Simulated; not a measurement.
# BeGaH (singlet): the correlation ladder at distance Ga1–Be2 = 6.292 Å, cc-pVTZ

How much of the correlation energy of BeGaH (singlet) does each wave-function method recover here?

Program: an electronic-structure code, Gaussian basis. Level of theory: cc-pVTZ, correlated electrons: outside noble gas. These are calculated values, not measurements.

Plan: UHF; CCSD(T) on RHF; CCSD(T) on UHF; BCCD(T) on RHF; CCSDT(Q) on RHF; CCSDT(Q) on UHF.

## 1. The system

The geometry derives from a PBE0/def2-TZVP stationary point (not a proven minimum). One bond is set to the value named and the two fragments are kept rigid. No spin-orbit coupling is included. The filled d shell of Ga counts as core when cores are frozen.

3 atoms, charge 0, spin multiplicity 1.

Atoms are counted from 1 here; the program's logs count them from 0.

Bond lengths: Be2–H3 1.528 Å.

Geometry (Å):

```
Ga    0.00000   -0.09724    3.96170
Be    0.00000   -0.64262   -2.30662
H     0.00000    0.73986   -1.65508
```

In the tables R marks a restricted determinant and U an unrestricted one; correlation energies count from the lowest restricted Hartree-Fock solution.

## 2. UHF

in.yaml

```yaml
crystal:
  periodic: [false, false, false]
  atoms:
    - {symbol: Ga, position_ang: [0.000000, -0.097239, 3.961701]}
    - {symbol: Be, position_ang: [0.000000, -0.642621, -2.306618]}
    - {symbol: H, position_ang: [0.000000, 0.739859, -1.655083]}
basis:
  gaussian: {orbitals: cc-pVTZ}
magnetization: {spin_polarized: true, initial_magnetization: 0}
hamiltonian: {xc: hf}
output: {orbitals: {seedname: orbitals}}
```

Started as:

```console
$ dft run in.yaml --threads 1 --pin off --events-out ev --progress --plain --max-ram 2393MiB
```

What it wrote:

```text
Functional definition: HF
  name "HF"
  cite "Fock, Z. Phys. 61, 126 (1930) doi:10.1007/BF01340294"
  parent pbe
  exchange = exact_x
  correlation = 0
719 factors; their error is unknown
mean field evaluation 1: about -52741.2080 eV, gradient 6.8e0 eV
mean field evaluation 2: about -52736.1103 eV, gradient 1.3e1 eV
mean field evaluation 4: about -52741.9232 eV, gradient 2.8e0 eV
mean field evaluation 8: about -52742.0595 eV, gradient 2.3e0 eV
mean field evaluation 16: about -52742.9818 eV, gradient 1.3e-1 eV
mean field evaluation 32: about -52746.6653 eV, gradient 2.3e0 eV
mean field evaluation 64: about -52746.7424 eV, gradient 2.0e-2 eV
mean field evaluation 96: about -52746.7327 eV, gradient 1.2e-2 eV
mean field evaluation 128: about -52746.0656 eV, gradient 4.5e0 eV
mean field evaluation 160: about -52742.8215 eV, gradient 3.2e0 eV
mean field evaluation 192: about -52736.1107 eV, gradient 1.3e1 eV
mean field evaluation 224: about -52746.7506 eV, gradient 7.0e-6 eV
mean field -52746.75063162 eV, -1938.4073326803 hartree, gradient 7.0e-6 eV, S^2 1.017984; 5 other end points of the search recorded, 0 dependent functions left out
reference -52746.75063162 eV, -1938.4073326803 hartree; 18, 18 occupied and 69, 69 virtual orbitals, 719 factors
Total energy: -52746.75063162 eV, -1938.4073326803 hartree
```

Run time: 7 s. Hardware: 1 thread of Arm Neoverse V2, shared host.

From the report: ⟨S²⟩ of the determinant 1.018 (pure singlet: 0.00). The determinant is far from a pure spin state, so its energy mixes those of several spin states (harmless only where they are near-degenerate, as at dissociation).

The unrestricted solution breaks the spin symmetry, so the restricted determinant is unstable here.

## 3. CCSD(T) on RHF

Changes to in.yaml since step 2:

```diff
@@ -8,4 +8,3 @@
   gaussian: {orbitals: cc-pVTZ}
-magnetization: {spin_polarized: true, initial_magnetization: 0}
-hamiltonian: {xc: hf}
-output: {orbitals: {seedname: orbitals}}
+magnetization: {spin_polarized: false}
+correlation: {method: ccsd_t, electrons: outside_noble_gas}
```

Launched as before.

What it wrote (excerpt; [...] marks lines left out):

```text
Functional definition: HF
  name "HF"
  cite "Fock, Z. Phys. 61, 126 (1930) doi:10.1007/BF01340294"
  parent pbe
[...]
536 factors; integrals over basis functions are off by at most 7.8e-4 eV
[...]
mean field -52743.81360329 eV, -1938.2993988801 hartree, gradient 3.1e-6 eV, S^2 0.000000; 7 other end points of the search recorded, 0 dependent functions left out; unrestricted orbitals would lower it
[...]
unrestricted determinant -52746.75121014 eV, -1938.4073539404 hartree, S^2 1.0180
15 core orbitals not correlated: weight in the atoms' cores, before any rotation towards them, 1.000 or more for the frozen orbitals, at most 0.000 for the correlated occupied ones
reference -52743.81360329 eV, -1938.2993988801 hartree; 3, 3 occupied and 69, 69 virtual orbitals, 536 factors
second order -3.77412245 eV of doubles, -0.00000000 eV of singles
cycle   1  -3.23181925 eV  change   -8.9e-1 eV  update   1.6e-1
[...]
cycle  27  -4.98573957 eV  change    1.1e-6 eV  update   1.2e-6
perturbative correction -0.88501550 eV, -0.0325237198 hartree
WARN: these amplitudes may be one of several solutions (largest doubles amplitude 0.99, level shift 5.03 eV)
Total energy: -52749.68435836 eV, -1938.5151451496 hartree
```

Run time: 6 s. Hardware: 1 thread of Arm Neoverse V2, shared host.

From the report: correlation -5.8708 eV; T1 0.163; largest double amplitude 0.99. The report flags that the cluster equations may have other roots.

## 4. CCSD(T) on UHF

Changes to in.yaml since step 3:

```diff
@@ -8,3 +8,3 @@
   gaussian: {orbitals: cc-pVTZ}
-magnetization: {spin_polarized: false}
+magnetization: {spin_polarized: true, initial_magnetization: 0}
 correlation: {method: ccsd_t, electrons: outside_noble_gas}
```

The command is unchanged.

What it wrote (excerpt; [...] marks lines left out):

```text
Functional definition: HF
  name "HF"
  cite "Fock, Z. Phys. 61, 126 (1930) doi:10.1007/BF01340294"
  parent pbe
[...]
536 factors; integrals over basis functions are off by at most 7.8e-4 eV
[...]
mean field -52746.75121020 eV, -1938.4073539428 hartree, gradient 2.6e-9 eV, S^2 1.017984; 22 other end points of the search recorded, 0 dependent functions left out
determinant -52746.75121020 eV, -1938.4073539428 hartree, with singles and doubles -52749.29907797 eV, -1938.5009863563 hartree
determinant -52746.74488188 eV, -1938.4071213813 hartree, with singles and doubles -52749.29270067 eV, -1938.5007519949 hartree
determinant -52746.73301930 eV, -1938.4066854394 hartree, with singles and doubles -52749.28411571 eV, -1938.5004365033 hartree
determinant -52744.17377574 eV, -1938.3126349734 hartree, with singles and doubles -52746.71332027 eV, -1938.4059615135 hartree
[...]
determinant -52744.15579275 eV, -1938.3119741108 hartree, with singles and doubles -52746.69154298 eV, -1938.4051612130 hartree
determinant -52746.75121020 eV, -1938.4073539428 hartree, with singles and doubles -52749.20809728 eV, -1938.4976428775 hartree
determinant -52746.74488188 eV, -1938.4071213813 hartree, with singles and doubles -52749.20193446 eV, -1938.4974163982 hartree
determinant -52746.73301930 eV, -1938.4066854394 hartree, with singles and doubles -52749.19320517 eV, -1938.4970956026 hartree
15 core orbitals not correlated: weight in the atoms' cores, before any rotation towards them, 1.000 or more for the frozen orbitals, at most 0.000 for the correlated occupied ones
reference -52746.75121020 eV, -1938.4073539428 hartree; 3, 3 occupied and 69, 69 virtual orbitals, 536 factors
second order -1.80484522 eV of doubles, -0.00000000 eV of singles
cycle   1  -2.45688713 eV  change   -5.1e-8 eV  update   4.1e-6
perturbative correction -0.03999052 eV, -0.0014696246 hartree
Total energy: -52749.24808785 eV, -1938.4991125040 hartree
```

Wall time 35 s (1 thread of Arm Neoverse V2, shared host); peak memory 0.3 GiB.

From the report: ⟨S²⟩ of the determinant 1.018 (pure singlet: 0.00); correlation -2.4969 eV; T1 0.016; largest double amplitude 0.08. The determinant is far from a pure spin state, so its energy mixes those of several spin states (harmless only where they are near-degenerate, as at dissociation).

## 5. BCCD(T) on RHF

Changes to in.yaml since step 4:

```diff
@@ -8,3 +8,3 @@
   gaussian: {orbitals: cc-pVTZ}
-magnetization: {spin_polarized: true, initial_magnetization: 0}
-correlation: {method: ccsd_t, electrons: outside_noble_gas}
+magnetization: {spin_polarized: false}
+correlation: {method: bccd_t, electrons: outside_noble_gas}
```

Launched as before.

What it wrote (excerpt; [...] marks lines left out):

```text
Functional definition: HF
  name "HF"
  cite "Fock, Z. Phys. 61, 126 (1930) doi:10.1007/BF01340294"
  parent pbe
[...]
536 factors; integrals over basis functions are off by at most 7.8e-4 eV
[...]
mean field -52743.81360329 eV, -1938.2993988801 hartree, gradient 3.1e-6 eV, S^2 0.000000; 7 other end points of the search recorded, 0 dependent functions left out; unrestricted orbitals would lower it
[...]
unrestricted determinant -52746.75121014 eV, -1938.4073539404 hartree, S^2 1.0180
15 core orbitals not correlated: weight in the atoms' cores, before any rotation towards them, 1.000 or more for the frozen orbitals, at most 0.000 for the correlated occupied ones
reference -52743.81360329 eV, -1938.2993988801 hartree; 3, 3 occupied and 69, 69 virtual orbitals, 536 factors
second order -3.77412245 eV of doubles, -0.00000000 eV of singles
cycle   1  -3.28484198 eV  change   -9.4e-1 eV  update   1.6e-1
[...]
cycle  63  -4.99001843 eV  change   -3.4e-7 eV  update   9.4e-8
perturbative correction -0.59731249 eV, -0.0219508293 hartree
WARN: these amplitudes may be one of several solutions (largest doubles amplitude 0.85, level shift 5.03 eV)
Total energy: -52749.40093422 eV, -1938.5047295045 hartree
```

It took 7 s on 1 thread of Arm Neoverse V2, shared host.

From the report: correlation -5.5873 eV; largest double amplitude 0.85. The report flags that the cluster equations may have other roots.

## 6. CCSDT(Q) on RHF

Changes to in.yaml since step 5:

```diff
@@ -9,2 +9,2 @@
 magnetization: {spin_polarized: false}
-correlation: {method: bccd_t, electrons: outside_noble_gas}
+correlation: {method: ccsdt_q, electrons: outside_noble_gas}
```

The command is unchanged.

What it wrote (excerpt; [...] marks lines left out):

```text
Functional definition: HF
  name "HF"
  cite "Fock, Z. Phys. 61, 126 (1930) doi:10.1007/BF01340294"
  parent pbe
[...]
907 factors; integrals over basis functions are off by at most 1.7e-7 eV
[...]
mean field -52743.81356749 eV, -1938.2993975642 hartree, gradient 3.1e-6 eV, S^2 0.000000; 7 other end points of the search recorded, 0 dependent functions left out; unrestricted orbitals would lower it
[...]
unrestricted determinant -52746.75121677 eV, -1938.4073541842 hartree, S^2 1.0180
15 core orbitals not correlated: weight in the atoms' cores, before any rotation towards them, 1.000 or more for the frozen orbitals, at most 0.000 for the correlated occupied ones
reference -52743.81356749 eV, -1938.2993975642 hartree; 3, 3 occupied and 69, 69 virtual orbitals, 907 factors
second order -3.77429712 eV of doubles, -0.00000000 eV of singles
cycle   1  -3.23185054 eV  change   -8.9e-1 eV  update   1.7e-1
[...]
cycle  51  -5.43124672 eV  change   -1.2e-7 eV  update   1.6e-7
perturbative correction -0.03747733 eV, -0.0013772666 hartree
WARN: these amplitudes may be one of several solutions (largest doubles amplitude 1.14, level shift 5.03 eV)
Total energy: -52749.28229154 eV, -1938.5003694663 hartree
```

It took 65 s on 1 thread of Arm Neoverse V2, shared host; peak memory 0.45 GiB.

From the report: correlation -5.4687 eV; T1 0.177; largest double amplitude 1.14. The report flags that the cluster equations may have other roots.

## 7. CCSDT(Q) on UHF

Changes to in.yaml since step 6:

```diff
@@ -8,3 +8,3 @@
   gaussian: {orbitals: cc-pVTZ}
-magnetization: {spin_polarized: false}
+magnetization: {spin_polarized: true, initial_magnetization: 0}
 correlation: {method: ccsdt_q, electrons: outside_noble_gas}
```

The command is unchanged.

What it wrote (excerpt; [...] marks lines left out):

```text
Functional definition: HF
  name "HF"
  cite "Fock, Z. Phys. 61, 126 (1930) doi:10.1007/BF01340294"
  parent pbe
[...]
907 factors; integrals over basis functions are off by at most 1.7e-7 eV
[...]
mean field -52746.75121678 eV, -1938.4073541847 hartree, gradient 1.6e-8 eV, S^2 1.017984; 22 other end points of the search recorded, 0 dependent functions left out
determinant -52746.75121678 eV, -1938.4073541847 hartree, with singles and doubles -52749.29910169 eV, -1938.5009872278 hartree
determinant -52746.74488716 eV, -1938.4071215754 hartree, with singles and doubles -52749.29272277 eV, -1938.5007528072 hartree
determinant -52746.73303519 eV, -1938.4066860236 hartree, with singles and doubles -52749.28414562 eV, -1938.5004376027 hartree
determinant -52744.17378250 eV, -1938.3126352217 hartree, with singles and doubles -52746.71334205 eV, -1938.4059623140 hartree
[...]
determinant -52746.75121678 eV, -1938.4073541847 hartree, with singles and doubles -52749.20810426 eV, -1938.4976431342 hartree
determinant -52746.74488716 eV, -1938.4071215754 hartree, with singles and doubles -52749.20193956 eV, -1938.4974165854 hartree
determinant -52746.73303519 eV, -1938.4066860236 hartree, with singles and doubles -52749.19321809 eV, -1938.4970960773 hartree
15 core orbitals not correlated: weight in the atoms' cores, before any rotation towards them, 1.000 or more for the frozen orbitals, at most 0.000 for the correlated occupied ones
reference -52746.75121678 eV, -1938.4073541847 hartree; 3, 3 occupied and 69, 69 virtual orbitals, 907 factors
second order -1.80486684 eV of doubles, -0.00000000 eV of singles
cycle   1  -2.21138053 eV  change   -4.1e-1 eV  update   6.9e-2
[...]
cycle  73  -2.51257485 eV  change    2.3e-8 eV  update   4.0e-7
perturbative correction -0.00003499 eV, -0.0000012857 hartree
Total energy: -52749.26382662 eV, -1938.4996908932 hartree
```

It took 3.7 min on 1 thread of Arm Neoverse V2, shared host; peak memory 0.71 GiB.

From the report: ⟨S²⟩ of the determinant 1.018 (pure singlet: 0.00); correlation -2.5126 eV; T1 0.019; largest double amplitude 0.09. The determinant is far from a pure spin state, so its energy mixes those of several spin states (harmless only where they are near-degenerate, as at dissociation).

## 8. All levels against the top one

The yardstick is UCCSDT(Q), where the cluster series has nearly closed. Rows without a time come out of other runs: HF, MP2 and CCSD of CCSD(T), CCSDT of CCSDT(Q), CASSCF and MRCISD of the multireference runs.

Differences are taken before rounding.

```tsv
method	energy from the lowest RHF (meV)	from UCCSDT(Q) (meV)	time
RHF	0.0	+5450.2	
UHF	-2937.6	+2512.6	
RMP2	-3774.1	+1676.1	
UMP2	-4742.5	+707.8	
RCCSD	-4985.7	+464.5	
UCCSD	-5394.5	+55.7	
RCCSD(T)	-5870.8	-420.5	6 s
UCCSD(T)	-5434.5	+15.7	35 s
BCCD(T)	-5587.3	-137.1	7 s
RCCSDT	-5431.2	+19.0	
UCCSDT	-5450.2	0.0	
RCCSDT(Q)	-5468.7	-18.5	65 s
UCCSDT(Q)	-5450.2	0	3.7 min
```

Levels quicker than the yardstick that no quicker level beats, quickest first: RCCSD(T) (6 s, -420.5 meV); BCCD(T) (7 s, -137.1 meV); UCCSD(T) (35 s, +15.7 meV).

## 9. Results

| quantity | value |
| --- | --- |
| correlation energy, UCCSDT(Q) | -5.4502 eV |
| RMP2 from UCCSDT(Q) | +1676.1 meV |
| UMP2 from UCCSDT(Q) | +707.8 meV |
| RCCSD from UCCSDT(Q) | +464.5 meV |
| RCCSD(T) from UCCSDT(Q) | -420.5 meV |
| UCCSD(T) from UCCSDT(Q) | +15.7 meV |
| RCCSDT(Q) from UCCSDT(Q) | -18.5 meV |
| levels within 1 kcal/mol (43 meV) | UCCSD(T), RCCSDT, UCCSDT, RCCSDT(Q) |
| T1 diagnostic | 0.163 |

In words: RCCSD(T) misses by -420.5 meV, 7.7 % of the correlation energy. The unrestricted determinant is the better start here (-420.5 meV restricted, +15.7 meV unrestricted). These misses are within one basis and frozen core, not against nature; frozen cores of the runs differ by up to some meV.

UCCSD(T) reaches 15.7 meV from the reference in 35 s, where UCCSDT(Q) took 3.7 min; the quickest level, RCCSD(T), takes 6 s and misses by 420.5 meV.
